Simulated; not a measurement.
# Ge2Sb2Te5: Ga on a Sb site, part 2 of 3

What does Ga on a Sb site do to the electrons of Ge2Sb2Te5? The defect is relaxed in a supercell and its densities are compared with the perfect crystal's.

DFT PBE, scalar-relativistic, plane waves, PAW. Earlier steps stand in the parts before.

### 4 The neutral defect

Input file input.yaml:

```yaml
crystal:
  lattice:
    - [8.588129, 0.0, 0.0]
    - [-4.294064, 7.437538, 0.0]
    - [0.0, 0.0, 17.101346]
  atoms:
    - { symbol: Ge, position: [0.1662602641, 0.3320509433, 0.8983069061] }
    - { symbol: Ge, position: [0.1661863885, 0.8331281277, 0.8979686827] }
    - { symbol: Ge, position: [0.6666045779, 0.3328493537, 0.8875978686] }
    - { symbol: Ge, position: [0.6676313664, 0.8332160266, 0.8983903732] }
    - { symbol: Ge, position: [0.3322529064, 0.1657313914, 0.101891659] }
    - { symbol: Ge, position: [0.3332851111, 0.6660376368, 0.0897275234] }
    - { symbol: Ge, position: [0.8338015786, 0.1658902623, 0.1014589885] }
    - { symbol: Ge, position: [0.8336716054, 0.6675112522, 0.1018980681] }
    - { symbol: Ga, position: [-0.0001255088, -0.0004830387, 0.6795901511], spin: 0.2 }
    - { symbol: Sb, position: [0.0018770525, 0.5005309793, 0.6808954851] }
    - { symbol: Sb, position: [0.4992024352, -0.0024104819, 0.6808861334] }
    - { symbol: Sb, position: [0.4990263673, 0.5001402395, 0.6808895652] }
    - { symbol: Sb, position: [-9.0853e-05, -0.0004705391, 0.3110267698] }
    - { symbol: Sb, position: [0.0002253724, 0.4996722416, 0.3199514647] }
    - { symbol: Sb, position: [0.4997423228, -0.000683165, 0.3199754731] }
    - { symbol: Sb, position: [0.4997140691, 0.4997996316, 0.3197727123] }
    - { symbol: Te, position: [-6.10265e-05, -0.0004264126, 0.0014443654] }
    - { symbol: Te, position: [0.0018045485, 0.500362114, 0.0006364215] }
    - { symbol: Te, position: [0.4991610964, -0.0022653934, 0.000638852] }
    - { symbol: Te, position: [0.4990439601, 0.5004478536, 0.0006535806] }
    - { symbol: Te, position: [0.3283371236, 0.16374869, 0.8007040608] }
    - { symbol: Te, position: [0.3333271791, 0.6661450722, 0.80213254] }
    - { symbol: Te, position: [0.8358412788, 0.1636421358, 0.8006820825] }
    - { symbol: Te, position: [0.8357615818, 0.6710568293, 0.8006958781] }
    - { symbol: Te, position: [0.1665822847, 0.3327523521, 0.199896787] }
    - { symbol: Te, position: [0.1665835466, 0.8329610011, 0.1999201669] }
    - { symbol: Te, position: [0.666601589, 0.3329066873, 0.2008392881] }
    - { symbol: Te, position: [0.666767821, 0.8329477476, 0.199906489] }
    - { symbol: Te, position: [0.1612315463, 0.3218541523, 0.5866969722], spin: 0.2 }
    - { symbol: Te, position: [0.1612410679, 0.8382711049, 0.5866791407], spin: 0.2 }
    - { symbol: Te, position: [0.6667036124, 0.3327980707, 0.5819293913] }
    - { symbol: Te, position: [0.6775230051, 0.8380680157, 0.5866591413], spin: 0.2 }
    - { symbol: Te, position: [0.3313947823, 0.1653438413, 0.4178119271] }
    - { symbol: Te, position: [0.3332811235, 0.6662490902, 0.4216540754] }
    - { symbol: Te, position: [0.8342508775, 0.1652354134, 0.4178709756] }
    - { symbol: Te, position: [0.834189733, 0.6680850823, 0.4177936531] }
magnetization:
  spin_polarized: true
basis:
  ecutwfc: 420
  fft_grid_basis: typed
kpoints:
  mp_grid: { grid: [3, 3, 1] }
hamiltonian:
  xc: pbe
  pseudopotentials: { kind: paw }
scf:
  occupations: { method: gaussian, width: 0.05 }
output:
  forces: true
  stress: false
  eigenvalues: true
  bader: true
  write_density: true
  volumetric_format: npy
  populations: true
```

Started as:

```
$ dft run input.yaml --threads 8 --pin off --max-ram 16384MiB --backend cpu --events-out ev --progress --plain --runs-dir out
```

Standard output:

```text
Warning: RAYON_NUM_THREADS=8 ignored (pool sized by the plan → 8); use --threads N
Engine: dft, aarch64-unknown-linux-gnu
Pseudopotentials: kind: paw
Pseudopotential: Ge, paw, valence charge 14, recommended cutoff 420 eV (normal), Ge.paw
Pseudopotential: Ga, paw, valence charge 13, recommended cutoff 420 eV (normal), Ga.paw
Pseudopotential: Sb, paw, valence charge 15, recommended cutoff 420 eV (normal), Sb.paw
Pseudopotential: Te, paw, valence charge 16, recommended cutoff 420 eV (normal), Te.paw
Functional definition: PBE
  parameter kappa = 0.804
  parameter beta = 0.06672455060314922
  exchange = pbe_x(kappa = kappa, mu = beta*pi^2/3)
  correlation = pbe_c(beta = beta)
Crystal: 36 atoms, lattice volume = 1092.341 Å³
Basis set: ecut = 420 eV, 21351 PW (Γ), exchange–correlation on 120×120×240 points (8 copies of the dense FFT grid, shifted against one another)
Bands: 331, of which v1, the nominal top of the filled ones, is band 275 counted from 1 (274 counted from 0)
Symmetry: 1 space group operations
Space group: P1 (ITA 1), of the structure as read, at distance tolerance 1.0e-4 Å
Magnetic group: BNS 1.1 (UNI 1), of the structure as read, at distance tolerance 1.0e-4 Å
k-points: 5 of 9 (time reversal used)
Non-local potential: Ge, projectors of the file, l = 0: 2, l = 1: 2, l = 2: 3, l = 3: 1
Non-local potential: Ga, projectors of the file, l = 0: 2, l = 1: 2, l = 2: 3, l = 3: 1
Non-local potential: Sb, projectors of the file, l = 0: 2, l = 1: 2, l = 2: 2, l = 3: 2
Non-local potential: Te, projectors of the file, l = 0: 2, l = 1: 2, l = 2: 2, l = 3: 2
PAW form: soft (Blöchl's): semilocal exchange-correlation on the pseudo side does not see the compensation charge
PAW one-centre angular grid: Ge, 590 points (default); XC on 64 Gauss nodes
PAW one-centre angular grid: Ga, 590 points (default); XC on 64 Gauss nodes
PAW one-centre angular grid: Sb, 590 points (default); XC on 64 Gauss nodes
PAW one-centre angular grid: Te, 590 points (default); XC on 64 Gauss nodes
Initial density: superposition of atomic densities (chi_scale 0.1, normalization cell)
Starting moments: Σ|m| = 0.8 μB on 4 of 36 sites
Initial wavefunctions: pseudopotential atomic-orbital guess
Functional: x = pbe(κ = 0.804, μ = 0.2195149727645171), c = pbe(β = 0.06672455060314922)
iter 1 solved again at ethr=1.23e-3 eV; its pass at ethr=3.10e-3 eV (dr2=6.76e0 eV) is discarded
SCF iter   1: F=—  HF=-223138.332844 eV  |F-HF|=—  |Δ(HF+E_count)|=         —  Δρ=8.44e-3 (↑8.22e-3 ↓8.44e-3)  dr2=6.82e0  dr2_m=1.59e-1  M=0.000 μB ∫|m|=0.113 μB  β_m=0.30  ethr=1.23e-3  ⟨swp⟩=3.2  Hψ=16272  notcnv=0
preconditioner: auto → Resta (q_TF=auto, 2.433 Å⁻¹)  ε∞=4.3  [insulator: Δε(μ)=0.380 eV  Ē_g=8.707 eV  σ=0.050 eV  W_gap=1.00  n_scr=270 (ndim 8)  ℏωp=15.9 eV  f_vac=0.007  D(μ)=0.00/eV (n_scr^D=0)  ε∞_Penn≈4.3]
spin=Collinear: Resta preconditioning applied to the charge; magnetization (m = ρ↑ − ρ↓) channel mixes plain (no charge-response kernel on spin).
SCF iter   2: F=—  HF=-223137.748960 eV  |F-HF|=—  |Δ(HF+E_count)|=   5.84e-1  Δρ=6.18e-3 (↑5.85e-3 ↓6.18e-3)  dr2=1.92e0  dr2_m=7.91e-2  M=0.000 μB ∫|m|=0.088 μB  β_m=0.30  ethr=1.23e-3  ⟨swp⟩=2.4  Hψ=6966  notcnv=0  defer=90
SCF iter   3: F=—  HF=-223137.608984 eV  |F-HF|=—  |Δ(HF+E_count)|=   1.40e-1  Δρ=4.48e-3 (↑4.31e-3 ↓4.48e-3)  dr2=8.27e-1  dr2_m=3.93e-2  M=0.000 μB ∫|m|=0.068 μB  β_m=0.30  ethr=3.50e-4  ⟨swp⟩=2.0  Hψ=3368  notcnv=0  defer=394
SCF iter   4: F=—  HF=-223137.566480 eV  |F-HF|=—  |Δ(HF+E_count)|=   4.25e-2  Δρ=2.08e-3 (↑1.99e-3 ↓2.08e-3)  dr2=1.20e-1  dr2_m=1.96e-2  M=0.000 μB ∫|m|=0.053 μB  β_m=0.30  ethr=1.50e-4  ⟨swp⟩=2.8  Hψ=3712  notcnv=0  defer=461
SCF iter   5: F=—  HF=-223137.575936 eV  |F-HF|=—  |Δ(HF+E_count)|=   9.46e-3  Δρ=1.19e-3 (↑1.16e-3 ↓1.19e-3)  dr2=2.55e-2  dr2_m=9.73e-3  M=0.000 μB ∫|m|=0.041 μB  β_m=0.30  ethr=2.17e-5  ⟨swp⟩=2.0  Hψ=3374  notcnv=0  defer=461
SCF iter   6: F=—  HF=-223137.581024 eV  |F-HF|=—  |Δ(HF+E_count)|=   5.09e-3  Δρ=7.70e-4 (↑7.39e-4 ↓7.70e-4)  dr2=5.54e-3  dr2_m=4.85e-3  M=0.000 μB ∫|m|=0.032 μB  β_m=0.30  ethr=4.64e-6  ⟨swp⟩=1.2  Hψ=3690  notcnv=0  defer=482
SCF iter   7: F=—  HF=-223137.582955 eV  |F-HF|=—  |Δ(HF+E_count)|=   1.93e-3  Δρ=5.12e-4 (↑4.97e-4 ↓5.12e-4)  dr2=1.14e-3  dr2_m=2.41e-3  M=0.000 μB ∫|m|=0.025 μB  β_m=0.30  ethr=1.01e-6  ⟨swp⟩=2.0  Hψ=3532  notcnv=0  defer=482
SCF iter   8: F=—  HF=-223137.583393 eV  |F-HF|=—  |Δ(HF+E_count)|=   4.38e-4  Δρ=3.55e-4 (↑3.53e-4 ↓3.55e-4)  dr2=3.62e-4  dr2_m=1.20e-3  M=0.000 μB ∫|m|=0.020 μB  β_m=0.30  ethr=2.07e-7  ⟨swp⟩=2.0  Hψ=3422  notcnv=0  defer=482
Mixer restart at iter 8: flushing history
spin-set hold released at iteration 8 (site moments contracting): the magnetisation degrees of freedom join the quasi-Newton model from the next iteration; the mixer history was flushed
SCF iter   9: F=—  HF=-223137.583574 eV  |F-HF|=—  |Δ(HF+E_count)|=   1.81e-4  Δρ=2.53e-4 (↑2.50e-4 ↓2.53e-4)  dr2=2.14e-4  dr2_m=6.00e-4  M=0.000 μB ∫|m|=0.016 μB  β_m=0.65  ethr=6.57e-8  ⟨swp⟩=2.0  Hψ=3006  notcnv=0  defer=482
SCF iter  10: F=—  HF=-223137.583977 eV  |F-HF|=—  |Δ(HF+E_count)|=   4.04e-4  Δρ=4.45e-5 (↑4.45e-5 ↓3.73e-5)  dr2=1.88e-3  dr2_m=1.88e-6  M=0.000 μB ∫|m|=0.004 μB  β_m=0.47  ethr=3.90e-8  ⟨swp⟩=2.0  Hψ=3828  notcnv=0  defer=482
SCF iter  11: F=—  HF=-223137.583871 eV  |F-HF|=—  |Δ(HF+E_count)|=   1.06e-4  Δρ=1.79e-5 (↑1.76e-5 ↓1.79e-5)  dr2=1.93e-5  dr2_m=7.82e-7  M=0.000 μB ∫|m|=0.003 μB  β_m=0.74  ethr=3.90e-8  ⟨swp⟩=2.0  Hψ=3340  notcnv=0  defer=482
SCF iter  12: F=—  HF=-223137.583778 eV  |F-HF|=—  |Δ(HF+E_count)|=   9.26e-5  Δρ=7.99e-6 (↑7.83e-6 ↓7.99e-6)  dr2=1.45e-5  dr2_m=8.92e-8  M=0.000 μB ∫|m|=0.001 μB  β_m=0.84  ethr=3.52e-9  ⟨swp⟩=2.0  Hψ=3876  notcnv=0  defer=482
SCF iter  13: F=—  HF=-223137.583784 eV  |F-HF|=—  |Δ(HF+E_count)|=   5.45e-6  Δρ=4.88e-6 (↑4.88e-6 ↓4.76e-6)  dr2=2.29e-5  dr2_m=6.04e-9  M=0.000 μB ∫|m|=0.000 μB  β_m=0.67  ethr=2.63e-9  ⟨swp⟩=2.0  Hψ=3429  notcnv=0  defer=482
SCF iter  14: F=—  HF=-223137.583783 eV  |F-HF|=—  |Δ(HF+E_count)|=   3.29e-7  Δρ=1.98e-6 (↑1.98e-6 ↓1.94e-6)  dr2=2.46e-6  dr2_m=5.25e-10  M=0.000 μB ∫|m|=0.000 μB  β_m=0.63  ethr=2.63e-9  ⟨swp⟩=2.0  Hψ=3153  notcnv=0  defer=482
SCF iter  15: F=—  HF=-223137.583783 eV  |F-HF|=—  |Δ(HF+E_count)|=   3.27e-8  Δρ=6.00e-7 (↑6.00e-7 ↓5.94e-7)  dr2=1.02e-7  dr2_m=6.03e-10  M=-0.000 μB ∫|m|=0.000 μB  β_m=0.81  ethr=4.47e-10  ⟨swp⟩=2.0  Hψ=3230  notcnv=0  defer=482
SCF iter  16: F=-223137.583783 eV  HF=-223137.583783 eV  |F-HF|=9.90e-10  |Δ(HF+E_count)|=   2.80e-8  Δρ=1.72e-7 (↑1.52e-7 ↓1.72e-7)  dr2=2.49e-9  dr2_m=6.38e-11  M=-0.000 μB ∫|m|=0.000 μB  ethr=1.82e-11  ⟨swp⟩=10.8  Hψ=15077  notcnv=0
SCF 1 converged in 16 iterations: F = -223137.583783 eV  dr2 = 2.49e-9
WARN: the starting moments were not kept: the SCF closed with an absolute magnetisation of 3.5e-5 μB, where they sum to 0.8 μB in size (4 sites). That is at most 0.1 of that sum. Measured as dr2_m measures the in/out step, that magnetisation stands 1.6e-11 eV from none, at or under the dr2_threshold of 1.0e-7 eV: it is no larger than a step whose dr2_m would equal this threshold. The system may hold no moment; this SCF shows only that its start led to no more than that. To try another start: raise the starting moments (crystal.atoms[].spin, magnetization.per_species, magnetization.initial_magnetization, or on a non-collinear deck that types none of these the spinor_matrix: blocks that start its atoms; where the total moment is fixed, keep their sum and leave initial_magnetization as it is; typed ones take the place of any that the run laid by itself, positive ones on a crystal's lanthanoids without a Hubbard term where scf.initial_density.shell_occupations: [] is typed) or, if the notice of its spin-set hold's release reads "site moments contracting" or "site moments show no strong build", lengthen the hold (scf.mixing.spin_hold: { on: { confirm: 4 } }). Each may lead to a state that holds a moment. A second SCF, from the converged charge density, with the starting moments and any scf.initial_density.shell_occupations laid on it anew, would have followed, and was not run: the deck does not ask for one (magnetization.retry_lost_moments is false, the default). To let it run, set magnetization.retry_lost_moments: true and run the deck again, where that key's refused combinations let it; where memory then withholds it, that run's warning says so.
SCF converged after 16 iterations
Magnetization: -0.0000 μB (275.0000 up, 275.0000 down)
Absolute magnetization: 0.0000 μB (∫|ρ↑−ρ↓|, with the PAW one-centre terms)
Spin contamination: 0.0000 ħ² per cell (⟨S²⟩ above its minimum at these occupations)
Per-site moments (μB) at R_I (Å): [(2.0525916047309675e-7, 1.2253825982229853), (2.0307621382105804e-7, 1.224192980386828), (6.48359228150042e-9, 1.205178468646785), (2.0322061559009296e-7, 1.2255144566223661), (5.982495746842879e-8, 1.232799663182754), (9.436842827603961e-8, 1.1950938317831659), (5.638301075610551e-8, 1.2347388719739383), (5.971836777342609e-8, 1.2319209142119423), (-7.957715122813107e-7, 1.1863338479997811), (1.6446014730769354e-6, 1.2314788805524088), (1.6530341967025605e-6, 1.2317723011315536), (1.6413964987894253e-6, 1.231518387085762), (-1.456579455804783e-8, 1.2654154060602802), (4.0139404707447605e-8, 1.2366290488585505), (4.2222340800369454e-8, 1.236417929697015), (4.160919539642572e-8, 1.2374009002237174), (1.5902410260027915e-7, 1.2402032742008844), (2.4510408716394587e-7, 1.1955018126966392), (2.427686154987054e-7, 1.1960576099031717), (2.400220291690366e-7, 1.1950938317831659), (3.6656288419256315e-7, 1.205307551047545), (3.384040440149086e-8, 1.2279480691831277), (3.78037724114901e-7, 1.2058525016404298), (3.656630434308792e-7, 1.205178468646785), (1.2416419239890356e-7, 1.232799663182754), (1.2685185957474838e-7, 1.2330926601847556), (1.7815588796117398e-7, 1.240738098708574), (1.2167256875029488e-7, 1.2319209142119423), (-2.8761095037334417e-6, 1.1863338479997811), (-2.883381787824382e-6, 1.1871071053062536), (-2.4543786457387577e-7, 1.242489723635216), (-2.885754671786959e-6, 1.1865180568643863), (1.4989135695222864e-7, 1.236417929697015), (2.661555407538183e-7, 1.2484588986377143), (1.421695315113187e-7, 1.2369046343465466), (1.5218734684768762e-7, 1.2366290488585505)]
Free energy (F): -223137.583783 eV
Harris-Foulkes:  -223137.583783 eV  (|F-HF|=9.90e-10)
Internal energy: -223137.583783 eV  (E = F + TS)
E sigma→0 (E₀):  -223137.583783 eV
Entropy (-TS):   -0.000000 eV (-0.000 meV/atom)
Fermi energy:    8.789050 eV
--- Per-component energies (eV) ---
  E_band       = -7700.746752
  E_kinetic    = 6025.866558
  E_local      = -59762.125103  (includes V_loc(G=0)·N_el)
  E_nonlocal   = 55.808750
  E_hartree    = 31586.431043
  E_xc         = -4117.915793
  E_vxc        = -3314.422819  (∫ρ·V_xc dr)
  E_paw        = -143369.245538  (= ΣΔE_a)
  E_vpaw       = -13878.733517  (= ΣTr[D̂ρ^β])
  E_aug_tail   = -0.001363  (compensation charges beyond the density's cutoff)
  E_ewald      = -53556.402338
  E_smearing   = -0.000000  (= −TS)
  E_closure    = -0.000000  (closes the sum)
  Σ components = -223137.583783   (vs F -223137.583783, Δ=0.00e0)
--- Forces (eV/Å), atoms counted from 1 ---
  atom   1  Ge    -0.00357879    -0.00814057    -0.00891392
  atom   2  Ge    -0.00702845     0.00589952    -0.00522542
  atom   3  Ge     0.00272723    -0.00327729     0.03237011
  atom   4  Ge     0.00360960     0.00810428    -0.01014269
  atom   5  Ge    -0.00147089    -0.00252400     0.02338598
  atom   6  Ge    -0.00220418     0.00332094     0.04948072
  atom   7  Ge     0.00344404    -0.00413352     0.02399117
  atom   8  Ge     0.00306311     0.00122410     0.02266058
  atom   9  Ga     0.00141514    -0.00129462    -0.02524733
  atom  10  Sb     0.00067262    -0.00426709     0.01331435
  atom  11  Sb    -0.00174960     0.00230773     0.01189048
  atom  12  Sb     0.00041894     0.00157104     0.00788078
  atom  13  Sb     0.00126474    -0.00073414    -0.00881090
  atom  14  Sb    -0.00463099    -0.00138945     0.01134681
  atom  15  Sb    -0.00080889     0.00583190     0.01078596
  atom  16  Sb     0.00597201    -0.00248560     0.01001535
  atom  17  Te     0.00110434    -0.00097985     0.01334403
  atom  18  Te    -0.02570075    -0.01236628    -0.00925848
  atom  19  Te    -0.00095850     0.02626760    -0.00925697
  atom  20  Te     0.02711280    -0.01547736    -0.01002172
  atom  21  Te    -0.01266115    -0.01354223    -0.02237992
  atom  22  Te     0.00108751     0.00025660    -0.03612242
  atom  23  Te     0.01497348    -0.00886158    -0.01996508
  atom  24  Te     0.00157618     0.02011732    -0.02183294
  atom  25  Te    -0.00046464     0.00294405    -0.01369700
  atom  26  Te     0.00192518    -0.00191517    -0.01420155
  atom  27  Te    -0.00033473     0.00037061    -0.02666139
  atom  28  Te    -0.00349996    -0.00052106    -0.01394549
  atom  29  Te    -0.00217684    -0.00653706     0.00822592
  atom  30  Te    -0.00810216     0.00637135     0.00983464
  atom  31  Te    -0.00029784    -0.00062323    -0.00284231
  atom  32  Te     0.00539620     0.00588145     0.01029699
  atom  33  Te     0.00856027     0.00417192     0.00046771
  atom  34  Te     0.00027784    -0.00111440    -0.00051378
  atom  35  Te    -0.00882652     0.00515440    -0.00072097
  atom  36  Te    -0.00010639    -0.00961035     0.00045691
  max |Σ_I F_I| component: 1.18e-5 eV/Å
--- Band table (eV; the first three rows and the last of 10) ---
[... 4 lines left out ...]
--- Löwdin populations: 36 sites ---
  site symbol       q [e]    m [muB]
     0     Ge     14.0608     0.0000
     1     Ge     14.0607     0.0000
     2     Ge     14.0933    -0.0000
     3     Ge     14.0607     0.0000
     4     Ge     14.0594     0.0000
     5     Ge     14.0741     0.0000
     6     Ge     14.0594     0.0000
     7     Ge     14.0595     0.0000
     8     Ga     13.2840    -0.0000
     9     Sb     14.7129     0.0000
    10     Sb     14.7130     0.0000
    11     Sb     14.7130     0.0000
    12     Sb     14.7120    -0.0000
    13     Sb     14.7204     0.0000
    14     Sb     14.7204     0.0000
    15     Sb     14.7202     0.0000
    16     Te     15.9031     0.0000
    17     Te     15.8931     0.0000
    18     Te     15.8933     0.0000
    19     Te     15.8926     0.0000
    20     Te     15.9483     0.0000
    21     Te     16.0137     0.0000
    22     Te     15.9492     0.0000
    23     Te     15.9480     0.0000
    24     Te     16.0363     0.0000
    25     Te     16.0361     0.0000
    26     Te     16.0262     0.0000
    27     Te     16.0363     0.0000
    28     Te     15.9924    -0.0000
    29     Te     15.9929    -0.0000
    30     Te     16.0479    -0.0000
    31     Te     15.9925    -0.0000
    32     Te     16.0895     0.0000
    33     Te     16.0637     0.0000
    34     Te     16.0891     0.0000
    35     Te     16.0895     0.0000
  spilling = 0.002259 (of n_electrons = 550.000000)
--- Bader charges: 36 sites ---
  site symbol  charge [e]  shift [e]    m [muB]
     0     Ge      0.4169     0.0000     0.0000
     1     Ge      0.4167     0.0000     0.0000
     2     Ge      0.3859     0.0000     0.0000
     3     Ge      0.4169     0.0000     0.0000
     4     Ge      0.4182     0.0000     0.0000
     5     Ge      0.4042     0.0001     0.0000
     6     Ge      0.4183     0.0000     0.0000
     7     Ge      0.4182     0.0000     0.0000
     8     Ga      0.4836     0.0001     0.0000
     9     Sb      0.5296     0.0000     0.0000
    10     Sb      0.5294     0.0000     0.0000
    11     Sb      0.5293     0.0000     0.0000
    12     Sb      0.5522     0.0000     0.0000
    13     Sb      0.5320     0.0000     0.0000
    14     Sb      0.5321     0.0000     0.0000
    15     Sb      0.5326     0.0000     0.0000
    16     Te     -0.4197     0.0000     0.0000
    17     Te     -0.4044     0.0000     0.0000
    18     Te     -0.4044     0.0000     0.0000
    19     Te     -0.4043     0.0000     0.0000
    20     Te     -0.4281     0.0000     0.0000
    21     Te     -0.4278     0.0000     0.0000
    22     Te     -0.4284     0.0000     0.0000
    23     Te     -0.4280     0.0000     0.0000
    24     Te     -0.4305     0.0000     0.0000
    25     Te     -0.4304     0.0000     0.0000
    26     Te     -0.4267     0.0000     0.0000
    27     Te     -0.4305     0.0000     0.0000
    28     Te     -0.3198     0.0000     0.0000
    29     Te     -0.3199     0.0000     0.0000
    30     Te     -0.2790     0.0000     0.0000
    31     Te     -0.3198     0.0000     0.0000
    32     Te     -0.3108     0.0000     0.0000
    33     Te     -0.2818     0.0000     0.0000
    34     Te     -0.3106     0.0000     0.0000
    35     Te     -0.3109     0.0000     0.0000
  estimated error of the sums over rays = 5.1e-4 e
```

Run time: 3 min. Hardware: 8 threads of Arm Neoverse V2, shared host; peak memory 12 GiB.

Density of the defect cell less that of the perfect one in a lattice plane of the grid's cell (edges 8.59 and 17.10 Å, at 0.998 of the third edge), which holds Ga and Sb and Te.

Ten even steps from '0' (-3.18 e/Å³) to '9' (5.96 e/Å³):
```
333333333333
333333333333
333333333333
333333333333
333333333333
823333433332
233333233333
333333333333
333333333333
333333333333
333333333333
333333333333
033333333333
933333333333
333333333333
333333333333
333333333333
333333333333
333333333333
333333333333
```
Columns run along the first of these edges and rows up along the second, over one cell in 12 and 20 even steps from the bottom left corner. Atoms in the plane (fractional): Ga at (1.00, 0.68), Sb at (0.50, 0.68), Sb at (1.00, 0.31), Sb at (0.50, 0.32), Te at (1.00, 0.00), Te at (0.50, 0.00).

[end of part 2 of 3]
